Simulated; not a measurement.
# Mg (Magnesium): a single-point run

The task is a single-point run on Mg (Magnesium). The structure is shown as the input types it.

Program: an electronic-structure code. Level of theory: Kohn-Sham DFT, with the functional, basis and potentials that each input names (as first typed). These are calculated values, not measurements.

1 further run of the same task is left out (it didn't finish).

**What is known from experiment.**

Magnesium, hexagonal close-packed (P6₃/mmc)

Q: What is the spacing of the hexagonal planes?
A: STEM fringes in the Mg layers of a Mg/Co multilayer give c/2 = 0.26 ± 0.01 nm, matching bulk Mg [3]. This agrees with the hexagonal close-packed structure but is too coarse to test a computed c.

Q: How stiff is it?
A: Nanoindentation of a diamond-polished polycrystal gives a Young modulus of 38 ± 2 GPa [2], below the usual 45 GPa or so.

Q: How well does it conduct?
A: At room temperature, a film on glass has a resistivity of 5.69 ± 0.06 μΩ cm, above the usual 4.4 μΩ cm or so, probably because of surface oxide or impurities [1]. Phonons and defects supply all of this, so a static, perfect crystal would show none.

Q: What do core-level spectra show?
A: XPS of an argon-sputtered film puts Mg 2p at 48.7 eV [6], a doubtful value about 1 eV below the usual one. In ball-milled Mg(B₃H₈)₂–MgH₂, a small, broad X-ray absorption peak near 1300 eV is assigned to metallic Mg at the surface [5].

Q: How does its deposition compare with sodium's?
A: In tetrahydrofuran, cyclic voltammetry places Mg deposition 0.57 V above that of Na [4], which is not a difference of standard potentials.

Sources

[1] "The highly tunable Mg-Ni-H switchable mirror system" (2005, arXiv:cond-mat/0503147)
[2] "Enhancing Magnesium Bioactivity for Biomedical Applications: Effects of Laser Texturing and Sandblasting on Surface Properties" (2024, doi:10.3390/ma17204978)
[3] "Investigation of the thermal stability of Mg/Co periodic multilayers for EUV applications" (2011, arXiv:1112.1292)
[4] "Magnesium-Sodium Hybrid Battery With High Voltage, Capacity and Cyclability" (2018, doi:10.3389/fchem.2018.00611)
[5] "Thermal Conversion of Unsolvated Mg(B3H8)2 to BH4– in the Presence of MgH2" (2021, doi:10.1021/acsaem.1c00159)
[6] "Destabilized Passivation Layer on Magnesium-Based Intermetallics as Potential Anode Active Materials for Magnesium Ion Batteries" (2019, doi:10.3389/fchem.2019.00007)

This is context; the session makes no direct comparison.

## 1. The structure to begin with

Symmetry: P6_3/mmc, No. 194, hexagonal system. Conventional cell: a = 3.191 Å, b = 3.191 Å, c = 5.103 Å, α = 90.00°, β = 90.00°, γ = 120.00°. Mg (site symmetry -6m2) is surrounded by 12 Mg at 3.15 to 3.19 Å.

As a file:

```xyz
2
Lattice="3.1915 0.0000 0.0000 -1.5957 2.7639 0.0000 0.0000 0.0000 5.1027" Properties=species:S:1:pos:R:3 pbc="T T T"
Mg    0.0000    1.8426    1.2757
Mg    1.5957    0.9213    3.8270
```

## 2. Input and run

Input file input.yaml:

```yaml
crystal:
  lattice:
    - [3.19146713566, 0.0, 0.0]
    - [-1.59573356783, 2.76389161483, 0.0]
    - [0.0, 0.0, 5.10269053869]
  atoms:
    - { symbol: Mg, position: [0.333333333333, 0.666666666667, 0.25] }
    - { symbol: Mg, position: [0.666666666667, 0.333333333333, 0.75] }
kpoints:
  mp_grid: { grid: [12, 12, 8] }
scf:
  occupations: { method: fermi_dirac, width: 0.08 }
  max_iter: 80
hamiltonian:
  xc: pbesol
  pseudopotentials: { kind: all_electron, lapw: { basis_error: 0.001 } }
  hubbard: { sites: [{ species: Mg, l: p, u_eff: 40.0 }] }
output:
  forces: true
  stress: true
  eigenvalues: true
  eigenstates:
    nscf_kmesh: { grid: [20, 20, 12] }
    de_dk: true
    e_range: [-14, 14]
  optics:
    e_range: [0, 20]
    de: 0.2
    sigma: 0.1
    bands: { spectra_wanted_up_to: 20 }
    nscf_kmesh: { grid: [20, 20, 12] }
    drude_damping: 0.05
checkpoint:
  write: ck
  write_wavefunctions: false
```

Run with:

```console
dft run input.yaml --threads 1 --pin off --max-ram 3072MiB --backend cpu --events-out ev --progress --plain --runs-dir out
```

The log of the run:

```text
Mg: projections on atomic orbitals take those of the free atom 1s2 2s2 2p6 3s2 3p0, of charge +0.00 (hamiltonian.pseudopotentials.projection_atoms)
LAPW: plane waves up to 5.357 Å⁻¹, error target 1.0e-3 eV per atom; small_component_spin mean_spin; Mg in spheres of 1.574 Å, 10 of its electrons in bands, Dirac shells [] (how accurate: hamiltonian.pseudopotentials.lapw.basis_error, Limitations)
Engine: dft
Pseudopotentials: kind: all_electron
Pseudopotential: Mg, LAPW, valence charge 10, lapw/all_electron/scalar/gaussian/Mg, Koelling and Harmon's equation, gaussian nucleus
Functional definition: PBEsol
  exchange = pbesol_x
  correlation = pbesol_c
Crystal: 2 atoms, lattice volume = 45.010 Å³
Basis set: ecut = 109.34701875143035 eV, 111 PW (Γ), exchange–correlation at level 2
Bands: 14, of which v1, the nominal top of the filled ones, is band 10 counted from 1 (9 counted from 0)
Symmetry: 24 space group operations
Space group: P63/mmc (ITA 194), of the structure as read, at distance tolerance 3.6e-5 Å
k-points: 95 of 1152
Non-local potential: Mg, projectors of the file, none
Initial density: superposition of atomic densities (chi_scale 0.1, normalization cell)
Initial wavefunctions: plane waves of lowest kinetic energy (no species holds an atomic orbital)
Functional: x = pbesol(κ = 0.804, μ = 0.12345679012345678), c = pbesol(β = 0.046)
iter 1 solved again at ethr=4.83e-4 eV; its pass at ethr=1.00e-1 eV (dr2=9.66e-2 eV) is discarded
SCF iter   1: F=—  HF=-10859.017237 eV  |F-HF|=—  |Δ(HF+E_count)|=         —  Δρ=1.47e-2  dr2=9.63e-2  ethr=4.83e-4  ⟨swp⟩=3.3  Hψ=10151  notcnv=0
preconditioner: auto → none  [insulator: Δε(μ)=0.483 eV  Ē_g=9.612 eV  σ=0.080 eV  W_gap=0.86  n_scr=8 (ndim 8)  ℏωp=11.1 eV  f_vac=0.000  D(μ)=0.01/eV (n_scr^D=0)  ε∞_Penn≈2.3]
SCF iter   2: F=—  HF=-10859.126964 eV  |F-HF|=—  |Δ(HF+E_count)|=   1.10e-1  Δρ=7.27e-3  dr2=2.32e-2  ethr=4.82e-4  ⟨swp⟩=2.0  Hψ=4271  notcnv=0
iter 3 solved again at ethr=1.82e-7 eV; its pass at ethr=1.16e-4 eV (dr2=3.64e-5 eV) is discarded
SCF iter   3: F=—  HF=-10859.186370 eV  |F-HF|=—  |Δ(HF+E_count)|=   5.94e-2  Δρ=2.92e-4  dr2=3.64e-5  ethr=1.82e-7  ⟨swp⟩=2.8  Hψ=7453  notcnv=0
SCF iter   4: F=—  HF=-10859.186403 eV  |F-HF|=—  |Δ(HF+E_count)|=         —  Δρ=8.69e-5  dr2=3.14e-6  ethr=1.82e-7  ⟨swp⟩=5.8  Hψ=7578  notcnv=0
the basis was enlarged: its passes take 2.4 MiB over the memory plan, 1 of 1 planned eigensolver slots
SCF iter   5: F=—  HF=-10859.186418 eV  |F-HF|=—  |Δ(HF+E_count)|=   1.52e-5  Δρ=1.29e-5  dr2=5.89e-8  ethr=1.57e-8  ⟨swp⟩=3.0  Hψ=4373  notcnv=0
SCF iter   6: F=—  HF=-10859.186418 eV  |F-HF|=—  |Δ(HF+E_count)|=   1.77e-7  Δρ=1.50e-6  dr2=9.54e-10  ethr=2.95e-10  ⟨swp⟩=3.0  Hψ=4378  notcnv=0
SCF iter   7: F=—  HF=-10859.186418 eV  |F-HF|=—  |Δ(HF+E_count)|=   2.59e-9  Δρ=1.78e-7  dr2=1.71e-11  ethr=4.77e-12  ⟨swp⟩=3.2  Hψ=4441  notcnv=0
SCF iter   8: F=-10859.186418 eV  HF=-10859.186418 eV  |F-HF|=1.09e-11  |Δ(HF+E_count)|=  2.73e-11  Δρ=8.06e-9  dr2=3.40e-14  ethr=1.00e-12  ⟨swp⟩=2.6  Hψ=4265  notcnv=0
SCF 1 converged in 8 iterations: F = -10859.186418 eV  dr2 = 3.40e-14
NSCF: frozen V_eff on 308 k-points
the basis was enlarged: its passes take 9.0 MiB over the memory plan, 1 of 1 planned eigensolver slots
NSCF: frozen V_eff on 308 k-points
SCF converged after 8 iterations
Free energy (F): -10859.186418 eV
Harris-Foulkes:  -10859.186418 eV  (|F-HF|=1.09e-11)
Internal energy: -10859.186264 eV  (E = F + TS)
E sigma→0 (E₀):  -10859.186341 eV
Entropy (-TS):   -0.000155 eV (-0.077 meV/atom)
Fermi energy:    10.322740 eV
--- Per-component energies (eV) ---
  E_band       = -673.916926
  E_kinetic    = 10923.581204
  E_xc         = -872.053438
  E_hubbard    = 5.664091  (on-site DFT+U / exact-exchange correction)
  E_vhub       = 5.507432  (the Hubbard potential's part of the band-sum identity)
  E_electrostatic = -20916.378121  (all electrons and nuclei)
  E_smearing   = -0.000155  (= −TS)
  E_closure    = 0.000000  (closes the sum)
  E_atoms      = -10875.862382  (free atoms, spherical and without spin; not in F)
  Σ components = -10859.186418   (vs F -10859.186418, Δ=0.00e0)
  Basis errors (estimates in eV, not in F): energy 3.0e-4 per atom: plane waves 2.9e-4 (1.5e-4 summed), levels above the bands 1.3e-45, relativity 2.6e-8, radial functions 7.2e-6, core shells 2.9e-13; eigenvalues (radial functions only) 5.9e-6; not estimated: angular momenta, meshes, grids; target (lapw.basis_error) 1.0e-3; muffin-tin radii Mg 1.574 Å
--- Forces (eV/Å), atoms counted from 1 ---
  atom   1  Mg    -0.00000000     0.00000000     0.00000000
  atom   2  Mg    -0.00000000    -0.00000000     0.00000000
  max |Σ_I F_I| component: 3.70e-17 eV/Å
--- Stress (GPa, compression-positive) ---
       64.454863       0.000000       0.000000
        0.000000      64.454863       0.000000
        0.000000       0.000000      75.510276
  P = ⅓ Tr σ = 68.1400 GPa (681.400 kbar)
--- Band table (eV; the first three rows and the last of 95) ---
  k-point 0: bands = ["-68.8361", "-68.8322", "-35.7852", "-35.7609", "-35.7609", "-35.7488", "-35.7362", "-35.7362", "-1.3905", "4.5199", "17.6232", "17.9652", "17.9652", "19.1311"]
  k-point 1: bands = ["-68.7532", "-68.1829", "-35.7940", "-35.7878", "-35.7601", "-35.7601", "-35.7373", "-35.7373", "1.4690", "4.6825", "17.6694", "17.6694", "17.6976", "19.0757"]
  k-point 2: bands = ["-68.5471", "-67.7902", "-35.8230", "-35.7955", "-35.7575", "-35.7575", "-35.7401", "-35.7401", "4.6344", "5.0929", "17.2604", "17.2604", "17.9417", "18.5628"]
  k-point 94: bands = ["-68.8317", "-68.8317", "-35.8213", "-35.8213", "-35.8193", "-35.8193", "-35.7733", "-35.7733", "7.1529", "7.1529", "16.8448", "16.8448", "17.8890", "17.8890"]
Occupation matrices written to <dir>
--- Fermi surface from the table of eigenstates not read: on its mesh, or on one of the eight of every second point, the electrons fill whole bands (an insulator's do; a metal wants a denser output.eigenstates.nscf_kmesh) ---
```

It took 72 s on 1 thread of Intel Xeon Platinum 8488C (Sapphire Rapids), shared host; peak memory 0.43 GiB.

## 3. Can this be trusted?

This run ends as converged, with warnings (optics on partly filled bands). It gives a pressure of 68 GPa, which is large; a structure far from rest gives such values too, whatever the setting.

The suspect setting: hamiltonian.hubbard.sites is [{species: Mg, l: p, u_eff: 40.0}]. The U is far outside the few eV that correlated shells need; it reshapes the shell's occupations.

Run again and compare: delete hamiltonian.hubbard.sites.

## 4. Second run, to compare

Level of this run: DFT, PBEsol, all-electron LAPW, scalar-relativistic; levels and slopes on a fine mesh, independent-particle optical spectra.

Besides the cure, the input differs in scf.max_iter.

input.yaml: that of step 2 with these lines changed.

```diff
@@ -12,3 +12,2 @@
   occupations: { method: fermi_dirac, width: 0.08 }
-  max_iter: 80
 hamiltonian:
@@ -16,3 +15,2 @@
   pseudopotentials: { kind: all_electron, lapw: { basis_error: 0.001 } }
-  hubbard: { sites: [{ species: Mg, l: p, u_eff: 40.0 }] }
 output:
```

Run with:

```console
dft run input.yaml --threads 1 --pin off --max-ram 3072MiB --backend cpu --events-out ev --progress --plain --runs-dir out
```

From the output:

```text
[...]
Basis set: ecut = 109.34701875143035 eV, 111 PW (Γ), exchange–correlation at level 2
[...]
k-points: 95 of 1152
[...]
SCF iter   1: F=—  HF=-10879.318282 eV  |F-HF|=—  |Δ(HF+E_count)|=         —  Δρ=7.69e-3  dr2=2.20e-2  ethr=1.09e-4  ⟨swp⟩=3.3  Hψ=10054  notcnv=0
preconditioner: auto → none  [metal: Δε(μ)=0.035 eV  Ē_g=6.986 eV  σ=0.080 eV  W_gap=0.11  n_scr=8 (ndim 8)  ℏωp=11.1 eV  f_vac=0.000  D(μ)=0.81/eV (n_scr^D=2)  sad-step TF]
SCF iter   2: F=—  HF=-10879.303245 eV  |F-HF|=—  |Δ(HF+E_count)|=   1.50e-2  Δρ=4.97e-3  dr2=1.03e-2  ethr=1.09e-4  ⟨swp⟩=2.0  Hψ=3737  notcnv=0
[...]
SCF iter   6: F=—  HF=-10879.299521 eV  |F-HF|=—  |Δ(HF+E_count)|=   1.81e-8  Δρ=2.00e-6  dr2=2.03e-9  ethr=1.55e-9  ⟨swp⟩=2.0  Hψ=3737  notcnv=0
SCF iter   7: F=-10879.299521 eV  HF=-10879.299521 eV  |F-HF|=2.18e-11  |Δ(HF+E_count)|=   3.76e-9  Δρ=8.68e-8  dr2=3.69e-12  ethr=1.02e-11  ⟨swp⟩=2.5  Hψ=3827  notcnv=0
[...]
SCF converged after 7 iterations
Free energy (F): -10879.299521 eV
[...]
E sigma→0 (E₀):  -10879.290867 eV
[...]
Fermi energy:    5.460904 eV
[...]
  P = ⅓ Tr σ = -0.0118 GPa (-0.118 kbar)
[...]
```

Wall time 48 s (1 thread of Intel Xeon Platinum 8488C (Sapphire Rapids), shared host); peak memory 0.39 GiB.

| run | ending | energy change | pressure (GPa) | gap (eV) | force (eV/Å) | cycles | time |
| --- | --- | --- | --- | --- | --- | --- | --- |
| first try | converged | +10.06 eV/atom (U changed: no physical gain or loss) | 68.1 | 0.62 | 0.00 | 8 | 72 s |
| second try | converged | 0 | 0.0 | 0.00 | 0.00 | - | 48 s |

## 5. Outcome

| quantity | value |
| --- | --- |
| first try | converged, 8 SCF cycles |
| fault in the input | unphysical U |
| second try | converged, 7 SCF cycles |
| total energy | -10879.2995 eV |
| pressure | -0.01 GPa |
| gap on the mesh | none (metal on this mesh) |
| largest force | 0.000 eV/Å |

In words: Both runs converge, but their results differ; on mending, the pressure goes from 68.1 to 0.0 GPa, the gap on the mesh closes (it was 0.62 eV). Only the second answers the question as it was meant.
